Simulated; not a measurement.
# TiAl3: a closer look at a trial structure, part 4 of 4

The task, for TiAl3: compute bands, density of states and charges, tighten the relaxation, test it by its phonons and repeat the electronic structure at other levels of theory.

DFT PBE, scalar-relativistic, plane waves, PAW.

## (6) Level of theory: r2SCAN

input.yaml

```yaml
crystal:
  lattice:
    - [3.9799891745, 0.0, 0.0]
    - [0.0, 3.9799891745, 0.0]
    - [0.0, 0.0, 3.9799891745]
  atoms:
    - { symbol: Ti, position: [0.0, 0.0, 0.0] }
    - { symbol: Al, position: [0.5, 0.5, 0.0] }
    - { symbol: Al, position: [0.5, 0.0, 0.5] }
    - { symbol: Al, position: [0.0, 0.5, 0.5] }
basis:
  ecutwfc: 500
kpoints:
  mp_grid: { grid: [12, 12, 12] }
  band_path:
    path:
      - [[0.0, 0.0, 0.0], [0.0, 0.5, 0.0], [0.5, 0.5, 0.0], [0.0, 0.0, 0.0], [0.5, 0.5, 0.5], [0.0, 0.5, 0.0]]
      - [[0.5, 0.5, 0.5], [0.5, 0.5, 0.0]]
    npoints: 14
hamiltonian:
  xc: r2scan
scf:
  occupations: { method: gaussian, width: 0.1 }
  n_extra_bands: 10
output:
  forces: true
  stress: true
  eigenvalues: true
  populations: true
  dos: { projected: true, de: 0.02, nscf_kmesh: { grid: [15, 15, 15] } }
  bader: true
  write_density: true
  write_potential: true
  elf: true
  volumetric_format: npy
```

Run with:

```bash
> dft run input.yaml --threads 1 --pin off --max-ram 2560MiB --backend cpu --events-out ev --progress --plain --runs-dir out
```

Log:

```text
Warning: RAYON_NUM_THREADS=1 ignored (pool sized by the plan → 1); use --threads N
scf.n_extra_bands = 10 over 11 filled bands (N_el = 21.0): the run solves 21 bands
Engine: dft, x86_64-unknown-linux-gnu
Pseudopotentials: kind: paw
Pseudopotential: Ti, paw, valence charge 12, recommended cutoff 500 eV (meta_gga), Ti.paw
Pseudopotential: Al, paw, valence charge 3, recommended cutoff 500 eV (meta_gga), Al.paw
Functional definition: r2SCAN
  parameter k0 = 0.174
  parameter k1 = 0.065
  parameter a1 = 4.9479
  exchange = r2scan_x(k0 = k0, k1 = k1, a1 = a1)
  correlation = r2scan_c
Crystal: 4 atoms, lattice volume = 63.044 Å³
Basis set: ecut = 500 eV, 1575 PW (Γ), exchange–correlation on 120×120×120 points (64 copies of the dense FFT grid, shifted against one another)
Bands: 21, of which v1, the nominal top of the filled ones, is band 11 counted from 1 (10 counted from 0)
Symmetry: 48 space group operations
Space group: Pm-3m (ITA 221), of the structure as read, at distance tolerance 4.0e-5 Å
k-points: 84 of 1728
Non-local potential: Ti, projectors of the file, l = 0: 3, l = 1: 2, l = 2: 3, l = 3: 1
Non-local potential: Al, projectors of the file, l = 0: 2, l = 1: 2, l = 2: 1
PAW form: soft (Blöchl's): semilocal exchange-correlation on the pseudo side does not see the compensation charge
PAW frozen core: Ti, regenerated for the run's functional (the file was generated under x = pbe(κ = 0.804, μ = 0.2195149727645171), c = pbe(β = 0.06672455060314922))
PAW frozen core: Al, regenerated for the run's functional (the file was generated under x = pbe(κ = 0.804, μ = 0.2195149727645171), c = pbe(β = 0.06672455060314922))
PAW one-centre angular grid: Ti, 590 points (default); XC on 160 Gauss nodes
PAW one-centre angular grid: Al, 302 points (default); XC on 160 Gauss nodes
Initial density: superposition of atomic densities (neutral atoms: chi_scale 0, normalization atom), corrected by the library's trained network
Initial wavefunctions: pseudopotential atomic-orbital guess
Functional: x = r2scan, c = r2scan; τ floored in thin density (d = 2e-4 eV/Å³)
SCF iter   1: F=—  HF=-4127.196366 eV  |F-HF|=—  |Δ(HF+E_count)|=         —  Δρ=9.42e-3  dr2=5.74e-2  dr2_τ=2.95e-2  ethr=1.77e-3  ⟨swp⟩=5.8  Hψ=9908  notcnv=0  defer=11
preconditioner: auto → Kerker (q_TF=auto, 2.272 Å⁻¹)  [metal: Δε(μ)=0.016 eV  Ē_g=8.501 eV  σ=0.100 eV  W_gap=0.09  n_scr=18 (ndim 8)  ℏωp=16.9 eV  f_vac=0.000  D(μ)=2.60/eV (n_scr^D=18)]
SCF iter   2: F=—  HF=-4127.249751 eV  |F-HF|=—  |Δ(HF+E_count)|=   5.34e-2  Δρ=4.54e-3  dr2=1.92e-2  dr2_τ=1.93e-3  ethr=2.73e-4  ⟨swp⟩=2.0  Hψ=3833  notcnv=0  defer=282
SCF iter   3: F=—  HF=-4127.248366 eV  |F-HF|=—  |Δ(HF+E_count)|=   1.38e-3  Δρ=2.33e-3  dr2=3.17e-3  dr2_τ=6.74e-5  ethr=9.16e-5  ⟨swp⟩=2.0  Hψ=2022  notcnv=0  defer=282
SCF iter   4: F=—  HF=-4127.248116 eV  |F-HF|=—  |Δ(HF+E_count)|=   2.50e-4  Δρ=2.91e-4  dr2=4.43e-5  dr2_τ=4.67e-6  ethr=1.51e-5  ⟨swp⟩=2.3  Hψ=2291  notcnv=0  defer=282
SCF iter   5: F=—  HF=-4127.248155 eV  |F-HF|=—  |Δ(HF+E_count)|=   3.84e-5  Δρ=1.07e-4  dr2=8.51e-6  dr2_τ=4.02e-7  ethr=2.11e-7  ⟨swp⟩=2.1  Hψ=1972  notcnv=0  defer=282
SCF iter   6: F=—  HF=-4127.248155 eV  |F-HF|=—  |Δ(HF+E_count)|=   1.18e-8  Δρ=2.07e-5  dr2=4.96e-7  dr2_τ=1.07e-8  ethr=4.05e-8  ⟨swp⟩=2.1  Hψ=1912  notcnv=0  defer=282
SCF iter   7: F=-4127.248155 eV  HF=-4127.248155 eV  |F-HF|=7.67e-9  |Δ(HF+E_count)|=   1.17e-8  Δρ=5.68e-6  dr2=2.55e-8  dr2_τ=9.81e-10  ethr=4.76e-10  ⟨swp⟩=11.2  Hψ=10333  notcnv=0
SCF 1 converged in 7 iterations: F = -4127.248155 eV  dr2 = 2.55e-8
NSCF: frozen V_eff on 86 k-points
NSCF: frozen V_eff on 120 k-points
SCF converged after 7 iterations
Free energy (F): -4127.248155 eV
Harris-Foulkes:  -4127.248155 eV  (|F-HF|=7.67e-9)
Internal energy: -4127.235569 eV  (E = F + TS)
E sigma→0 (E₀):  -4127.241862 eV
Entropy (-TS):   -0.012585 eV (-3.146 meV/atom)
Fermi energy:    10.312999 eV
--- Per-component energies (eV) ---
  E_band       = -166.294881
  E_kinetic    = 345.276137
  E_local      = -1189.623086  (includes V_loc(G=0)·N_el)
  E_nonlocal   = 37.827006
  E_hartree    = 523.834922
  E_xc         = -204.517857
  E_vxc        = -228.070273  (∫ρ·V_xc dr)
  E_paw        = -2477.387638  (= ΣΔE_a)
  E_vpaw       = -192.122724  (= ΣTr[D̂ρ^β])
  E_aug_tail   = 0.000086  (compensation charges beyond the density's cutoff)
  E_vtau       = 12.753531  (kinetic-family band-sum trace: ∫τ·v_τ [+ j·A + Jᵃ·Aᵃ] dr)
  E_ewald      = -1162.211360
  E_core_change = -0.433781  (= ΣΔE_core)
  E_smearing   = -0.012585  (= −TS)
  E_closure    = 0.000000  (closes the sum)
  Σ components = -4127.248155   (vs F -4127.248155, Δ=0.00e0)
--- Forces (eV/Å), atoms counted from 1 ---
  atom   1  Ti    -0.00000000     0.00000000     0.00000000
  atom   2  Al    -0.00000000    -0.00000000    -0.00000000
  atom   3  Al     0.00000000    -0.00000000    -0.00000000
  atom   4  Al     0.00000000     0.00000000    -0.00000000
  max |Σ_I F_I| component: 1.08e-30 eV/Å
--- Stress (GPa, compression-positive) ---
       -2.035531       0.000000       0.000000
        0.000000      -2.035531       0.000000
        0.000000       0.000000      -2.035531
  P = ⅓ Tr σ = -2.0355 GPa (-20.355 kbar)
--- Band table (eV; the first three rows and the last of 84) ---
  k-point 0: bands = ["-49.1014", "-24.3470", "-24.3470", "-24.3470", "-1.0853", "7.1392", "7.1392", "7.9270", "7.9270", "7.9270", "10.4413", "10.4413", "10.4413", "10.9790", "14.7024", "14.7024", "16.2561", "16.2561", "16.2561", "18.5864", "18.5864"]
  k-point 1: bands = ["-49.1013", "-24.3483", "-24.3469", "-24.3469", "-1.0147", "6.4747", "7.1858", "7.9272", "7.9272", "8.3453", "10.4537", "10.4537", "10.4576", "11.2976", "14.4684", "14.7919", "16.1500", "16.1500", "16.2716", "18.0229", "18.0229"]
  k-point 2: bands = ["-49.1012", "-24.3520", "-24.3466", "-24.3466", "-0.8043", "5.4214", "7.3205", "7.9256", "7.9256", "8.8483", "10.4995", "10.4995", "10.5027", "11.9695", "13.8951", "15.1293", "15.6696", "15.6696", "16.2976", "17.8105", "17.8105"]
  k-point 83: bands = ["-49.0991", "-24.3620", "-24.3620", "-24.3620", "4.9457", "4.9457", "4.9457", "4.9614", "6.4614", "6.4614", "6.4614", "10.5006", "11.7363", "11.7363", "13.1792", "13.1792", "13.1792", "22.3624", "22.3624", "22.3624", "22.8164"]
--- Löwdin populations: 4 sites ---
  site symbol       q [e]
     0     Ti     11.4995
     1     Al      3.1118
     2     Al      3.1118
     3     Al      3.1118
  spilling = 0.007855 (of n_electrons = 21.000000)
--- Bader charges: 4 sites ---
  site symbol  charge [e]  shift [e]
     0     Ti      0.8785     0.0000
     1     Al     -0.2929     0.0000
     2     Al     -0.2928     0.0000
     3     Al     -0.2928     0.0000
  estimated error of the sums over rays = 2.7e-4 e
```

It took 46 s on 1 thread of Intel Xeon at 2.70GHz, shared host; peak memory 0.54 GiB.

Site by site:

```csv
atom,Löwdin electrons,Bader charge (e),Bader volume (Å³)
Ti1,11.50,+0.88,12.3
Al2,3.11,-0.29,16.9
Al3,3.11,-0.29,16.9
Al4,3.11,-0.29,16.9
```

The Löwdin counts miss 0.16 of the 21 electrons, which the atomic orbitals do not span, so they are no charges.

bands.tsv at the labelled points (eV, zero at the Fermi level; the bands nearest the Fermi level):

```
point  band 7  band 8  band 9  band 10  band 11  band 12  band 13  band 14
    Γ   -3.17   -2.39   -2.39    -2.39     0.13     0.13     0.13     0.67
    X   -2.42   -2.42   -2.25     0.39     0.66     0.66     0.92     1.15
    M   -6.49   -5.38   -1.36    -1.36     0.61     1.05     1.09     1.36
    Γ   -3.17   -2.39   -2.39    -2.39     0.13     0.13     0.13     0.67
    R   -5.37   -5.35   -3.85    -3.85    -3.85     0.19     1.42     1.42
    X   -2.42   -2.42   -2.25     0.39     0.66     0.66     0.92     1.15
    R   -5.37   -5.35   -3.85    -3.85    -3.85     0.19     1.42     1.42
    M   -6.49   -5.38   -1.36    -1.36     0.61     1.05     1.09     1.36
```

States per cell in windows of 1 eV, from dos.tsv and pdos.tsv (zero at the Fermi level):

```
from  to  total  Ti 3d  Al 3s  Al 3p
  -8  -7   0.75   0.04   0.22   0.42
  -7  -6   1.08   0.07   0.34   0.58
  -6  -5   1.18   0.15   0.40   0.58
  -5  -4   1.24   0.19   0.25   0.73
  -4  -3   1.76   0.36   0.21   1.12
  -3  -2   2.43   0.86   0.15   1.36
  -2  -1   1.45   0.73   0.09   0.60
  -1   0   1.35   0.78   0.10   0.40
   0   1   2.86   1.67   0.17   0.70
   1   2   3.24   2.13   0.19   0.52
   2   3   2.39   0.97   0.57   0.52
   3   4   2.49   0.72   0.60   0.85
   4   5   1.80   0.31   0.38   0.71
   5   6   2.04   0.35   0.33   0.98
```

Below -8 eV lie 10 or so more states.

Density in a lattice plane of the grid's cell (edges 3.98 and 3.98 Å, at 0.000 of the third edge), which holds Ti and Al.

Values in e/Å³, 12 rows by 12 columns:
```
 8.03  5.75  1.71  0.27  0.16  0.16  0.16  0.16  0.16  0.27  1.71  5.75
 2.61  1.71  0.57  0.22  0.19  0.19  0.19  0.19  0.19  0.22  0.57  1.71
 0.30  0.27  0.22  0.21  0.22  0.22  0.22  0.22  0.22  0.21  0.22  0.27
 0.15  0.16  0.19  0.22  0.22  0.18  0.15  0.18  0.22  0.22  0.19  0.16
 0.15  0.16  0.19  0.22  0.18  0.09  0.07  0.09  0.18  0.22  0.19  0.16
 0.15  0.16  0.19  0.22  0.15  0.07  0.06  0.07  0.15  0.22  0.19  0.16
 0.15  0.16  0.19  0.22  0.18  0.09  0.07  0.09  0.18  0.22  0.19  0.16
 0.15  0.16  0.19  0.22  0.22  0.18  0.15  0.18  0.22  0.22  0.19  0.16
 0.30  0.27  0.22  0.21  0.22  0.22  0.22  0.22  0.22  0.21  0.22  0.27
 2.61  1.71  0.57  0.22  0.19  0.19  0.19  0.19  0.19  0.22  0.57  1.71
 8.03  5.75  1.71  0.27  0.16  0.16  0.16  0.16  0.16  0.27  1.71  5.75
10.19  8.03  2.61  0.30  0.15  0.15  0.15  0.15  0.15  0.30  2.61  8.03
```
Columns run along the first of these edges and rows up along the second, over one cell in 12 and 12 even steps from the bottom left corner. Atoms in the plane (fractional): Ti at (0.00, 0.00), Al at (0.50, 0.50).

ELF in the same plane.

Ten even steps from '0' (0.00) to '9' (0.63):
```
137984112356665321148973
789973113567776531137998
999742135688988653124799
544322357899999875322344
111123578999999987532111
011246889876667898864211
223468997532123579986432
445789985200000258998754
667899973101110137999876
667899973001210037999876
667899973101110137999876
445789985200000258998754
223468997532123579986432
011246889876667898864211
111123578999999987532111
544322357899999875322344
999742135688988653124799
789973113567776531137998
137984112356665321148973
005874101356665310147850
```
Columns run along the first of these edges and rows up along the second, over one cell in 24 and 20 even steps from the bottom left corner. Atoms in the plane (fractional): Ti at (0.00, 0.00), Al at (0.50, 0.50).

Both are smooth fields of the valence electrons: close to the nuclei they are not physical.

The highest ELF values outside the cores: 0.69 on the Al–Al line, 1.3 Å from Al.

## (7) Variant: mp_grid.grid [10, 10, 10], scf.algorithm density_mixing

input.yaml

```yaml
crystal:
  lattice:
    - [3.9799891745, 0.0, 0.0]
    - [0.0, 3.9799891745, 0.0]
    - [0.0, 0.0, 3.9799891745]
  atoms:
    - { symbol: Ti, position: [0.0, 0.0, 0.0] }
    - { symbol: Al, position: [0.5, 0.5, 0.0] }
    - { symbol: Al, position: [0.5, 0.0, 0.5] }
    - { symbol: Al, position: [0.0, 0.5, 0.5] }
basis:
  ecutwfc: 500
kpoints:
  mp_grid: { grid: [10, 10, 10] }
hamiltonian:
  xc: r2scan
scf:
  occupations: { method: gaussian, width: 0.1 }
  algorithm: density_mixing
output:
  forces: true
  eigenvalues: true
  stress: true
```

Run with:

```bash
> dft run input.yaml --threads 1 --pin off --max-ram 2560MiB --backend cpu --events-out ev --progress --plain --runs-dir out
```

Log, cut to the lines that bear on the results:

```text
Warning: RAYON_NUM_THREADS=1 ignored (pool sized by the plan → 1); use --threads N
[...]
[... 4 set-up lines as earlier in the session ...]
[...]
Crystal: 4 atoms, lattice volume = 63.044 Å³
[...]
  atom   4  Al     0.00000000     0.00000000     0.00000000
[...]
--- Stress (GPa, compression-positive) ---
       -2.062616      -0.000000       0.000000
        0.000000      -2.062616       0.000000
        0.000000       0.000000      -2.062616
  P = ⅓ Tr σ = -2.0626 GPa (-20.626 kbar)
--- Band table (eV; the first three rows and the last of 56) ---
  k-point 0: bands = ["-49.1001", "-24.3458", "-24.3458", "-24.3458", "-1.0850", "7.1395", "7.1395", "7.9270", "7.9270", "7.9270", "10.4424", "10.4424", "10.4424", "10.9796", "14.7028"]
[...]
```

It took 6.1 s on 1 thread of Intel Xeon at 2.70GHz, shared host; peak memory 0.49 GiB.

```csv
run,ending,energy change,pressure (GPa),gap (eV),force (eV/Å),cycles,time
step 6,converged,0,-2.0,0.00,0.00,7,46 s
variant,converged,-0.8 meV/atom,-2.1,0.00,0.00,7,6.1 s
```

Changing the k-point mesh and solver moves the energy by -0.8 meV/atom. The energy is not variational in the mesh, so the sign tells nothing.

## (8) Comparison of the levels of theory

```csv
level,gap (eV),pressure (GPa),CPU time,against the first
PBE,0.00,0.0,29 s,× 1
r2SCAN,0.00,-2.0,45 s,× 1.6
```

All at the geometry relaxed with the first.

## (9) What came out

This closing draws on all 4 parts.

| quantity | value |
| --- | --- |
| gap | none (metal) |
| states at the Fermi level | 2.35 per eV per cell |
| Bader charges | Ti +0.79, Al -0.26 e |
| highest frequency on the q mesh | 348 cm⁻¹ |
| zero-point energy | 45.4 meV/atom |
| S and C_V at 300 K | 2.83 and 2.66 k_B/atom |
| gap (r2SCAN) | none (metal) |
| states at the Fermi level (r2SCAN) | 2.17 per eV per cell |
| Bader charges (r2SCAN) | Ti +0.88, Al -0.29 e |

There is no gap at this level. Of the projected weight within 0.25 eV of the Fermi level, the largest part is Ti 3d (63 %) and Al 3p (25 %). Charge transfer between the atoms is moderate (Bader charges up to 0.8 e). No mode on the 2×2×2 mesh is imaginary. The q mesh is coarse, so values between its points are rough. At 300 K the heat capacity has reached 89 % of the Dulong–Petit value. All levels find a metal. At this fixed cell r2SCAN gives -2.0 GPa, so it would relax to a smaller volume. For a metal these values are sensitive to the k mesh.
